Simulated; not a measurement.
# C₄H₇Br: a spread of methods and bases

Aim: run C₄H₇Br under a spread of inputs, and see what each costs and gives.

Method: the settings change from run to run; program: unnamed code, Gaussian basis.

### 1 The molecule

The structure was relaxed beforehand with PBE0-D4 in a triple-zeta def2 set.

SMILES `C=C(C)CBr`, 12 atoms, charge 0, spin multiplicity 1.

Atoms are counted from 1 here; the program's logs count them from 0.

Bond lengths: C1–C2 1.330 Å, C1–H6 1.084 Å, C1–H7 1.084 Å, C2–C3 1.493 Å, C2–C4 1.487 Å, C3–H8 1.095 Å, C3–H9 1.090 Å, C3–H10 1.093 Å, C4–Br5 1.965 Å, C4–H11 1.089 Å, C4–H12 1.087 Å. Angles: C2–C1–H6 121.3°, C2–C1–H7 121.5°, H6–C1–H7 117.2°, C1–C2–C3 123.2°, C1–C2–C4 119.8°, C3–C2–C4 117.0°, C2–C3–H8 110.8°, C2–C3–H9 111.3°, C2–C3–H10 110.6°, H8–C3–H9 108.5°, H8–C3–H10 106.8°, H9–C3–H10 108.6°, C2–C4–Br5 111.9°, C2–C4–H11 112.3°, C2–C4–H12 112.4°, Br5–C4–H11 104.2°, Br5–C4–H12 105.5°, H11–C4–H12 110.1°.

### 2 CAM-B3LYP/cc-pVTZ

Set apart from the defaults: charge -1, multiplicity 2, coordinates scaled by 1.12, D3(BJ) dispersion.

Contents of in.yaml:

```yaml
crystal:
  periodic: [false, false, false]
  atoms:
    - {symbol: C, position_ang: [0.406201, 0.767569, 1.532552]}
    - {symbol: C, position_ang: [0.045828, 0.165200, 0.218862]}
    - {symbol: C, position_ang: [-1.521035, 0.109503, -0.363680]}
    - {symbol: C, position_ang: [1.238454, -0.462086, -0.759250]}
    - {symbol: Br, position_ang: [1.051361, -2.643384, -0.984602]}
    - {symbol: H, position_ang: [-0.436796, 1.262424, 2.252785]}
    - {symbol: H, position_ang: [1.553769, 0.784735, 1.929531]}
    - {symbol: H, position_ang: [-1.607458, 0.698098, -1.435991]}
    - {symbol: H, position_ang: [-2.305288, 0.617960, 0.421467]}
    - {symbol: H, position_ang: [-1.865024, -1.048327, -0.565565]}
    - {symbol: H, position_ang: [1.173170, -0.036118, -1.900801]}
    - {symbol: H, position_ang: [2.353058, -0.277286, -0.307117]}
basis:
  gaussian: {orbitals: cc-pVTZ}
total_charge: -1
magnetization: {spin_polarized: true, initial_magnetization: 1}
hamiltonian: {xc: {name: CAM-B3LYP}, dispersion: d3bj}
```

Run with:

```
$ dft run in.yaml --threads 4 --pin off --events-out ev --progress --plain --max-ram 10444MiB
```

What it wrote:

```text
Functional definition: CAM-B3LYP
  name "CAM-B3LYP"
  cite "Yanai, Tew & Handy, Chem. Phys. Lett. 393, 51 (2004) doi:10.1016/j.cplett.2004.06.011"
  cite "Iikura, Tsuneda, Yanai & Hirao, J. Chem. Phys. 115, 3540 (2001) doi:10.1063/1.1383587"
  cite "Becke, Phys. Rev. A 38, 3098 (1988) doi:10.1103/PhysRevA.38.3098"
  cite "Lee, Yang & Parr, Phys. Rev. B 37, 785 (1988) doi:10.1103/PhysRevB.37.785"
  cite "Vosko, Wilk & Nusair, Can. J. Phys. 58, 1200 (1980) doi:10.1139/p80-159"
  parameter alpha = 0.19
  parameter beta = 0.46
  parameter omega = 0.33/bohr
  parameter ac = 0.81
  # Exact exchange under (alpha + beta erf(omega r))/r, Becke's under what is left of 1/r.
  exchange = (1 - alpha - beta)*b88_x + beta*b88_x_sr(omega) + alpha*exact_x + beta*exact_x_lr(omega)
  correlation = (1 - ac)*vwn5_c + ac*lyp_c
1480 factors; their error is unknown
355 factors; integrals over basis functions are off by at most 4.6e-5 eV
mean field evaluation 1: about -74306.2083 eV, gradient 2.0e1 eV
mean field evaluation 2: about -74305.9540 eV, gradient 2.2e1 eV
mean field evaluation 4: about -74308.3404 eV, gradient 1.9e0 eV
mean field evaluation 8: about -74308.3693 eV, gradient 2.4e-1 eV
mean field evaluation 16: about -74308.5263 eV, gradient 4.9e-3 eV
mean field -74308.52634249 eV, -2730.7879749581 hartree, gradient 4.0e-5 eV, S^2 0.777457; 2 other end points of the search recorded, 0 dependent functions left out
reference -74308.52649080 eV, -2730.7879804085 hartree; 34, 33 occupied and 227, 228 virtual orbitals, 1480 factors
Total energy: -74308.73058759 eV, -2730.7954808272 hartree
```

Wall time 11 s (4 threads of Arm Neoverse V2, shared host); peak memory 1.2 GiB.

⟨S²⟩ 0.777.

### 3 wB97X/cc-pVDZ

This run has a point charge of 2.00 e beside it.

Contents of in.yaml:

```yaml
crystal:
  periodic: [false, false, false]
  atoms:
    - {symbol: C, position_ang: [0.362680, 0.685330, 1.368350]}
    - {symbol: C, position_ang: [0.040918, 0.147500, 0.195412]}
    - {symbol: C, position_ang: [-1.358067, 0.097770, -0.324714]}
    - {symbol: C, position_ang: [1.105763, -0.412576, -0.677902]}
    - {symbol: Br, position_ang: [0.938715, -2.360164, -0.879109]}
    - {symbol: H, position_ang: [-0.389997, 1.127164, 2.011415]}
    - {symbol: H, position_ang: [1.387294, 0.700656, 1.722796]}
    - {symbol: H, position_ang: [-1.435230, 0.623302, -1.282135]}
    - {symbol: H, position_ang: [-2.058292, 0.551750, 0.376309]}
    - {symbol: H, position_ang: [-1.665200, -0.936006, -0.504968]}
    - {symbol: H, position_ang: [1.047473, -0.032249, -1.697144]}
    - {symbol: H, position_ang: [2.100945, -0.247577, -0.274211]}
basis:
  gaussian: {orbitals: cc-pVDZ, point_charges: [{charge: 2.00, position_ang: [4.981, 0.485, -0.895]}]}
hamiltonian: {xc: {name: wB97X}}
output: {forces: true}
```

The command is unchanged.

What it wrote, shortened:

```text
Functional definition: wB97X
  name "wB97X"
  cite "Chai & Head-Gordon, J. Chem. Phys. 128, 084106 (2008) doi:10.1063/1.2834918"
  cite "Becke, J. Chem. Phys. 107, 8554 (1997) doi:10.1063/1.475007"
[...]
  # The coefficients of nought are those of the uniform gas.
[...]
      + exact_x_lr(omega)
[...]
      + integral(e_c_pw_opposite_spin*poly(b97_u_opposite, 1, cos1, cos2, cos3, cos4))
1141 factors; integrals over basis functions are off by at most 1.2e-3 eV
345 factors; integrals over basis functions are off by at most 4.4e-6 eV
[...]
mean field -74307.53197664 eV, -2730.7514326874 hartree, gradient 3.1e-5 eV, S^2 0.000000; 0 other end points of the search recorded, 0 dependent functions left out
[...]
reference -74307.53194842 eV, -2730.7514316504 hartree; 33, 33 occupied and 85, 85 virtual orbitals, 1141 factors
Total energy: -74307.53194842 eV, -2730.7514316504 hartree
[...]
Atom 2 at    -1.358067     0.097770    -0.324714 Å, force     0.060082    -0.099244    -0.178777 eV/Å
Atom 3 at     1.105763    -0.412576    -0.677902 Å, force    -0.680489    -0.922790    -0.497450 eV/Å
Atom 4 at     0.938715    -2.360164    -0.879109 Å, force     0.240937     0.183101    -0.007943 eV/Å
Atom 5 at    -0.389997     1.127164     2.011415 Å, force    -0.165667     0.101775     0.217556 eV/Å
Atom 6 at     1.387294     0.700656     1.722796 Å, force     0.399382    -0.004018     0.203885 eV/Å
Atom 7 at    -1.435230     0.623302    -1.282135 Å, force    -0.041553     0.139005    -0.215413 eV/Å
Atom 8 at    -2.058292     0.551750     0.376309 Å, force    -0.129502     0.092573     0.172885 eV/Å
Atom 9 at    -1.665200    -0.936006    -0.504968 Å, force    -0.119336    -0.246195    -0.013551 eV/Å
Atom 10 at     1.047473    -0.032249    -1.697144 Å, force    -0.072666     0.212834    -0.364640 eV/Å
Atom 11 at     2.100945    -0.247577    -0.274211 Å, force     0.919138     0.347774     0.451896 eV/Å
Dipole moment:    -0.681010     0.213764     0.074666 e Å
```

Wall time 3.9 s (4 threads of Arm Neoverse V2, shared host); peak memory 0.36 GiB.

Largest force 1.250 eV/Å, dipole 3.45 D.

### 4 PBE-QIDH/6-31G

Options: coordinates scaled by 1.25.

Contents of in.yaml:

```yaml
crystal:
  periodic: [false, false, false]
  atoms:
    - {symbol: C, position_ang: [0.453350, 0.856662, 1.710438]}
    - {symbol: C, position_ang: [0.051148, 0.184376, 0.244265]}
    - {symbol: C, position_ang: [-1.697583, 0.122213, -0.405892]}
    - {symbol: C, position_ang: [1.382203, -0.515721, -0.847377]}
    - {symbol: Br, position_ang: [1.173393, -2.950205, -1.098886]}
    - {symbol: H, position_ang: [-0.487496, 1.408955, 2.514269]}
    - {symbol: H, position_ang: [1.734117, 0.875820, 2.153494]}
    - {symbol: H, position_ang: [-1.794038, 0.779127, -1.602668]}
    - {symbol: H, position_ang: [-2.572866, 0.689687, 0.470387]}
    - {symbol: H, position_ang: [-2.081500, -1.170008, -0.631211]}
    - {symbol: H, position_ang: [1.309342, -0.040311, -2.121430]}
    - {symbol: H, position_ang: [2.626181, -0.309471, -0.342764]}
basis:
  gaussian: {orbitals: 6-31G}
hamiltonian: {xc: {name: PBE-QIDH}}
output: {forces: true}
```

Same command.

What it wrote, shortened:

```text
Functional definition: PBE-QIDH
  name "PBE-QIDH"
  cite "Brémond, Sancho-García, Pérez-Jiménez & Adamo, J. Chem. Phys. 141, 031101 (2014) doi:10.1063/1.4890314"
  cite "Perdew, Burke & Ernzerhof, Phys. Rev. Lett. 77, 3865 (1996) doi:10.1103/PhysRevLett.77.3865"
[...]
996 factors; integrals over basis functions are off by at most 7.2e-4 eV
[...]
mean field -74252.27104304 eV, -2728.7206308347 hartree, gradient 9.6e-6 eV, S^2 0.000000; 0 other end points of the search recorded, 0 dependent functions left out; unrestricted orbitals would lower it
13 core orbitals not correlated: weight in the atoms' cores, before any rotation towards them, 1.000 or more for the frozen orbitals, at most 0.000 for the correlated occupied ones
reference -74252.27105247 eV, -2728.7206311814 hartree; 20, 20 occupied and 46, 46 virtual orbitals, 996 factors
[...]
Atom 2 at    -1.697583     0.122213    -0.405892 Å, force    -0.546349    -0.188836    -0.395094 eV/Å
Atom 3 at     1.382203    -0.515721    -0.847377 Å, force     0.406614     2.062427     0.036002 eV/Å
Atom 4 at     1.173393    -2.950205    -1.098886 Å, force     0.205247     2.919098     0.324854 eV/Å
Atom 5 at    -0.487496     1.408955     2.514269 Å, force     3.285300    -2.013809    -3.062290 eV/Å
Atom 6 at     1.734117     0.875820     2.153494 Å, force    -4.581007    -0.159990    -1.730121 eV/Å
Atom 7 at    -1.794038     0.779127    -1.602668 Å, force     0.526049    -2.192587     4.182294 eV/Å
Atom 8 at    -2.572866     0.689687     0.470387 Å, force     3.236763    -1.927507    -2.919603 eV/Å
Atom 9 at    -2.081500    -1.170008    -0.631211 Å, force     1.542945     4.444558     0.890844 eV/Å
Atom 10 at     1.309342    -0.040311    -2.121430 Å, force     0.076861    -1.876653     4.422613 eV/Å
Atom 11 at     2.626181    -0.309471    -0.342764 Å, force    -4.373697    -0.922125    -1.623828 eV/Å
Dipole moment:    -0.103058     0.732086     0.132822 e Å
```

Wall time 2.6 s (4 threads of Arm Neoverse V2, shared host).

Largest force 4.922 eV/Å, dipole 3.61 D.

### 5 PBE-QIDH/6-31G*

Options: unrestricted orbitals, atoms shaken by 0.08 Å.

Contents of in.yaml:

```yaml
crystal:
  periodic: [false, false, false]
  atoms:
    - {symbol: C, position_ang: [0.276475, 0.790504, 1.376768]}
    - {symbol: C, position_ang: [-0.007289, 0.243803, 0.240765]}
    - {symbol: C, position_ang: [-1.274346, 0.078550, -0.274590]}
    - {symbol: C, position_ang: [1.084306, -0.448430, -0.679997]}
    - {symbol: Br, position_ang: [0.865982, -2.524425, -0.879223]}
    - {symbol: H, position_ang: [-0.422070, 1.107397, 1.931853]}
    - {symbol: H, position_ang: [1.369056, 0.764163, 1.735659]}
    - {symbol: H, position_ang: [-1.280559, 0.697386, -1.283096]}
    - {symbol: H, position_ang: [-2.095670, 0.407544, 0.383836]}
    - {symbol: H, position_ang: [-1.531636, -0.718439, -0.450015]}
    - {symbol: H, position_ang: [1.081938, 0.014292, -1.863042]}
    - {symbol: H, position_ang: [2.188904, -0.284416, -0.209468]}
basis:
  gaussian: {orbitals: "6-31G*"}
magnetization: {spin_polarized: true, initial_magnetization: 0}
hamiltonian: {xc: {name: PBE-QIDH}}
output: {forces: true}
```

Same command.

What it wrote, shortened:

```text
Functional definition: PBE-QIDH
  name "PBE-QIDH"
  cite "Brémond, Sancho-García, Pérez-Jiménez & Adamo, J. Chem. Phys. 141, 031101 (2014) doi:10.1063/1.4890314"
  cite "Perdew, Burke & Ernzerhof, Phys. Rev. Lett. 77, 3865 (1996) doi:10.1103/PhysRevLett.77.3865"
[...]
1131 factors; integrals over basis functions are off by at most 9.8e-4 eV
[...]
mean field -74264.06115555 eV, -2729.1539094778 hartree, gradient 3.3e-6 eV, S^2 0.000000; 2 other end points of the search recorded, 0 dependent functions left out
13 core orbitals not correlated: weight in the atoms' cores, before any rotation towards them, 1.000 or more for the frozen orbitals, at most 0.000 for the correlated occupied ones
reference -74264.06116368 eV, -2729.1539097768 hartree; 20, 20 occupied and 76, 76 virtual orbitals, 1131 factors
second order -23.95170053 eV of doubles, -0.00000000 eV of singles
[...]
Atom 2 at    -1.274346     0.078550    -0.274590 Å, force    -0.294856    16.670155     0.084504 eV/Å
Atom 3 at     1.084306    -0.448430    -0.679997 Å, force     1.956078     1.800578    -0.852099 eV/Å
Atom 4 at     0.865982    -2.524425    -0.879223 Å, force     0.076895     2.137100     0.254987 eV/Å
Atom 5 at    -0.422070     1.107397     1.931853 Å, force    -5.202216     2.827993     4.536030 eV/Å
Atom 6 at     1.369056     0.764163     1.735659 Å, force    -2.058746     0.355523    -0.369303 eV/Å
Atom 7 at    -1.280559     0.697386    -1.283096 Å, force    -0.632228    -1.231898     1.889549 eV/Å
Atom 8 at    -2.095670     0.407544     0.383836 Å, force     0.476353     0.690922    -0.220126 eV/Å
Atom 9 at    -1.531636    -0.718439    -0.450015 Å, force    -4.198784   -16.029599    -3.944504 eV/Å
Atom 10 at     1.081938     0.014292    -1.863042 Å, force    -0.100973    -1.626417     3.691407 eV/Å
Atom 11 at     2.188904    -0.284416    -0.209468 Å, force    -2.867995    -0.614113    -1.361336 eV/Å
Dipole moment:    -0.066501     0.443213     0.083287 e Å
```

It took 7.5 s on 4 threads of Arm Neoverse V2, shared host; peak memory 0.44 GiB.

Largest force 17.033 eV/Å, dipole 2.19 D, ⟨S²⟩ 0.000.

[end of part 1 of 2]
